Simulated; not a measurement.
# CH7AlO2Si: single points with varied inputs, part 2 of 2

Gaussian basis; the settings change from run to run. The steps go on from the part before.

### 8 wB97/aug-cc-pVDZ

Input file in.yaml:

```yaml
crystal:
  periodic: [false, false, false]
  atoms:
    - {symbol: C, position_ang: [-2.508813, -0.005073, -0.729921]}
    - {symbol: Al, position_ang: [-0.641760, 0.460845, -0.983161]}
    - {symbol: O, position_ang: [0.477785, 0.124876, 0.235615]}
    - {symbol: Si, position_ang: [1.676805, -0.290519, 1.236437]}
    - {symbol: O, position_ang: [3.070567, -0.647440, 0.443245]}
    - {symbol: H, position_ang: [-2.657039, -0.690637, 0.107526]}
    - {symbol: H, position_ang: [-3.104445, 0.892964, -0.531338]}
    - {symbol: H, position_ang: [-2.930522, -0.463484, -1.629597]}
    - {symbol: H, position_ang: [-0.081583, 1.182440, -2.276849]}
    - {symbol: H, position_ang: [1.333169, -1.535818, 1.959567]}
    - {symbol: H, position_ang: [1.898513, 0.842573, 2.174636]}
    - {symbol: H, position_ang: [3.544422, 0.074173, 0.028039]}
basis:
  gaussian: {orbitals: aug-cc-pVDZ}
hamiltonian: {xc: {name: wB97}}
output: {forces: true}
```

Started as:

```bash
> dft run in.yaml --threads 4 --pin off --events-out ev --progress --plain --max-ram 10444MiB
```

The log of the run:

```text
Functional definition: wB97
  name "wB97"
  cite "Chai & Head-Gordon, J. Chem. Phys. 128, 084106 (2008) doi:10.1063/1.2834918"
  cite "Becke, J. Chem. Phys. 107, 8554 (1997) doi:10.1063/1.475007"
  parameter omega = 0.4/bohr
  parameter cx1 = 1.13116
  parameter cx2 = -2.74915
  parameter cx3 = 12.0900
  parameter cx4 = -5.71642
  parameter css1 = -2.55352
  parameter css2 = 11.8926
  parameter css3 = -26.9452
  parameter css4 = 17.0927
  parameter cos1 = 3.99051
  parameter cos2 = -17.0066
  parameter cos3 = 1.07292
  parameter cos4 = 8.88211
  # The coefficients of nought are those of the uniform gas.
  exchange = spin_sum(e_x_unif_sr(omega)*poly(b97_u_x, 1, cx1, cx2, cx3, cx4)) + exact_x_lr(omega)
  correlation = spin_sum(e_c_pw_same_spin*poly(b97_u_same, 1, css1, css2, css3, css4))
      + integral(e_c_pw_opposite_spin*poly(b97_u_opposite, 1, cos1, cos2, cos3, cos4))
1681 factors; their error is unknown
896 factors; integrals over basis functions are off by at most 9.0e-6 eV
mean field evaluation 1: about -19711.6943 eV, gradient 7.6e1 eV
mean field evaluation 2: about -19710.9393 eV, gradient 8.1e1 eV
mean field evaluation 4: about -19722.4687 eV, gradient 3.0e0 eV
mean field evaluation 8: about -19722.4932 eV, gradient 3.0e-2 eV
mean field evaluation 16: about -19722.4249 eV, gradient 1.1e-5 eV
mean field -19722.42486080 eV, -724.7857452947 hartree, gradient 1.1e-5 eV, S^2 0.000000; 0 other end points of the search recorded, 0 dependent functions left out
the calculation of the forces begins
reference -19722.42483598 eV, -724.7857443826 hartree; 28, 28 occupied and 158, 158 virtual orbitals, 1681 factors
Total energy: -19722.42483598 eV, -724.7857443826 hartree
Atom 0 at    -2.508813    -0.005073    -0.729921 Å, force     0.157249     0.042590    -0.023871 eV/Å
Atom 1 at    -0.641760     0.460845    -0.983161 Å, force    -0.559644     0.241303    -0.764637 eV/Å
Atom 2 at     0.477785     0.124876     0.235615 Å, force    -0.567710     0.213320    -0.298870 eV/Å
Atom 3 at     1.676805    -0.290519     1.236437 Å, force    -0.028630    -0.112328     1.628528 eV/Å
Atom 4 at     3.070567    -0.647440     0.443245 Å, force     1.212391    -0.348705    -0.684699 eV/Å
Atom 5 at    -2.657039    -0.690637     0.107526 Å, force    -0.045252    -0.167217     0.202376 eV/Å
Atom 6 at    -3.104445     0.892964    -0.531338 Å, force    -0.148818     0.198821     0.046915 eV/Å
Atom 7 at    -2.930522    -0.463484    -1.629597 Å, force    -0.112200    -0.110053    -0.205367 eV/Å
Atom 8 at    -0.081583     1.182440    -2.276849 Å, force     0.010965     0.011290    -0.020632 eV/Å
Atom 9 at     1.333169    -1.535818     1.959567 Å, force    -0.037129    -0.145819     0.078407 eV/Å
Atom 10 at     1.898513     0.842573     2.174636 Å, force     0.039189     0.126978     0.096408 eV/Å
Atom 11 at     3.544422     0.074173     0.028039 Å, force     0.079589     0.049819    -0.054559 eV/Å
Dipole moment:    -0.196205     0.232985    -0.115596 e Å
```

Wall time 7 s (4 threads of Arm Neoverse V2, shared host); peak memory 0.54 GiB.

Largest force 1.633 eV/Å, dipole 1.56 D.

### 9 B97/def2-SVP

Changes to in.yaml since step 8:

```diff
@@ -16,4 +16,3 @@
 basis:
-  gaussian: {orbitals: aug-cc-pVDZ}
-hamiltonian: {xc: {name: wB97}}
-output: {forces: true}
+  gaussian: {orbitals: def2-SVP}
+hamiltonian: {xc: {name: B97}}
```

Same command.

The log of the run:

```text
Functional definition: B97
  name "B97"
  cite "Becke, J. Chem. Phys. 107, 8554 (1997) doi:10.1063/1.475007"
  parameter cx = 0.1943
  parameter cx0 = 0.8094
  parameter cx1 = 0.5073
  parameter cx2 = 0.7481
  parameter css0 = 0.1737
  parameter css1 = 2.3487
  parameter css2 = -2.4868
  parameter cos0 = 0.9454
  parameter cos1 = 0.7471
  parameter cos2 = -4.5961
  exchange = spin_sum(e_x_unif_s*poly(b97_u_x, cx0, cx1, cx2)) + cx*exact_x
  correlation = spin_sum(e_c_pw_same_spin*poly(b97_u_same, css0, css1, css2))
      + integral(e_c_pw_opposite_spin*poly(b97_u_opposite, cos0, cos1, cos2))
1272 factors; their error is unknown
mean field evaluation 1: about -19698.1633 eV, gradient 8.2e1 eV
mean field evaluation 2: about -19677.3156 eV, gradient 1.3e2 eV
mean field evaluation 4: about -19710.9941 eV, gradient 7.2e0 eV
mean field evaluation 8: about -19711.2074 eV, gradient 1.6e-1 eV
mean field -19711.20741873 eV, -724.3735119019 hartree, gradient 4.0e-5 eV, S^2 0.000000; 0 other end points of the search recorded, 0 dependent functions left out
reference -19711.20744768 eV, -724.3735129660 hartree; 28, 28 occupied and 85, 85 virtual orbitals, 1272 factors
Total energy: -19711.20744768 eV, -724.3735129660 hartree
```

It took 2.3 s on 4 threads of Arm Neoverse V2, shared host; peak memory 0.27 GiB.

### 10 SVWN5/def2-mTZVPP

This run has charge +1, multiplicity 2, the search for lower states set to light.

Changes to in.yaml since step 9:

```diff
@@ -16,3 +16,6 @@
 basis:
-  gaussian: {orbitals: def2-SVP}
-hamiltonian: {xc: {name: B97}}
+  gaussian: {orbitals: def2-mTZVPP}
+total_charge: 1
+magnetization: {spin_polarized: true, initial_magnetization: 1}
+hamiltonian: {xc: {name: SVWN5}}
+scf: {lower_state_search: light}
```

Launched as before.

The log of the run:

```text
Functional definition: SVWN5
  name "SVWN5"
  cite "Dirac, Proc. Camb. Phil. Soc. 26, 376 (1930) doi:10.1017/S0305004100016108"
  cite "Slater, Phys. Rev. 81, 385 (1951) doi:10.1103/PhysRev.81.385"
  cite "Vosko, Wilk & Nusair, Can. J. Phys. 58, 1200 (1980) doi:10.1139/p80-159"
  exchange = slater_x
  correlation = vwn5_c
1367 factors; their error is unknown
mean field evaluation 1: about -19578.1717 eV, gradient 1.0e2 eV
mean field evaluation 2: about -19223.0393 eV, gradient 2.2e2 eV
mean field evaluation 4: about -19608.5980 eV, gradient 3.4e1 eV
mean field evaluation 8: about -19615.9996 eV, gradient 5.1e0 eV
mean field evaluation 16: about -19616.3909 eV, gradient 2.9e-1 eV
mean field evaluation 32: about -19616.1058 eV, gradient 1.5e-1 eV
mean field -19616.36403150 eV, -720.8880817084 hartree, gradient 1.3e-5 eV, S^2 0.751855; 3 other end points of the search recorded, 0 dependent functions left out
reference -19616.36407829 eV, -720.8880834280 hartree; 28, 27 occupied and 123, 124 virtual orbitals, 1367 factors
Total energy: -19616.36407829 eV, -720.8880834280 hartree
```

Wall time 2.6 s (4 threads of Arm Neoverse V2, shared host); peak memory 0.27 GiB.

⟨S²⟩ 0.752.

### 11 All runs side by side

```tsv
level	charge	multiplicity	geometry	functions	energy (eV)	time
CAM-B3LYP/ANO-RCC-VTZP	0	3	relaxed	256	-19751.775	42 s
PBE0/pcseg-2	1	2	scaled, point charge	256	-19700.191	8 s
B3LYP/6-31++G**	0	1	relaxed	145	-19724.488	1.4 s
B2PLYP/aug-cc-pVTZ	0	1	relaxed	399	-19716.840	43 s
wB97M-V/def2-SVPD	0	1	shaken	170	-19712.170	9 s
wPBEh/aug-cc-pVTZ	0	1	relaxed	399	-19715.621	7.5 s
wB97/aug-cc-pVDZ	0	1	relaxed	186	-19722.425	7 s
B97/def2-SVP	0	1	relaxed	113	-19711.207	2.3 s
SVWN5/def2-mTZVPP	1	2	relaxed	151	-19616.364	2.6 s
```

### 12 Summary of results

What follows sums up all 2 parts.

| quantity | value |
| --- | --- |
| runs | 9 |
| quickest | B3LYP/6-31++G**, 1.4 s |
| slowest | B2PLYP/aug-cc-pVTZ, 43 s |
| spread of total energies, same state and geometry | 13.3 eV |
| dipole, same state and geometry | 1.53 to 1.70 D |

**Reading.** B2PLYP/aug-cc-pVTZ took 30 times as long as B3LYP/6-31++G**. The jobs differ in tasks and options as well as level. Total energies at one charge and spin differ by 13 eV between levels, so only differences within one level mean anything. At the PBE0-D4/def2-TZVP geometry and in the same state, runs without warnings or point charges leave forces up to 1.63 eV/Å (wB97/aug-cc-pVDZ), against 4.1 eV/Å where the atoms were moved. At that geometry and state the dipole changes by 11 % between the lowest and highest value.
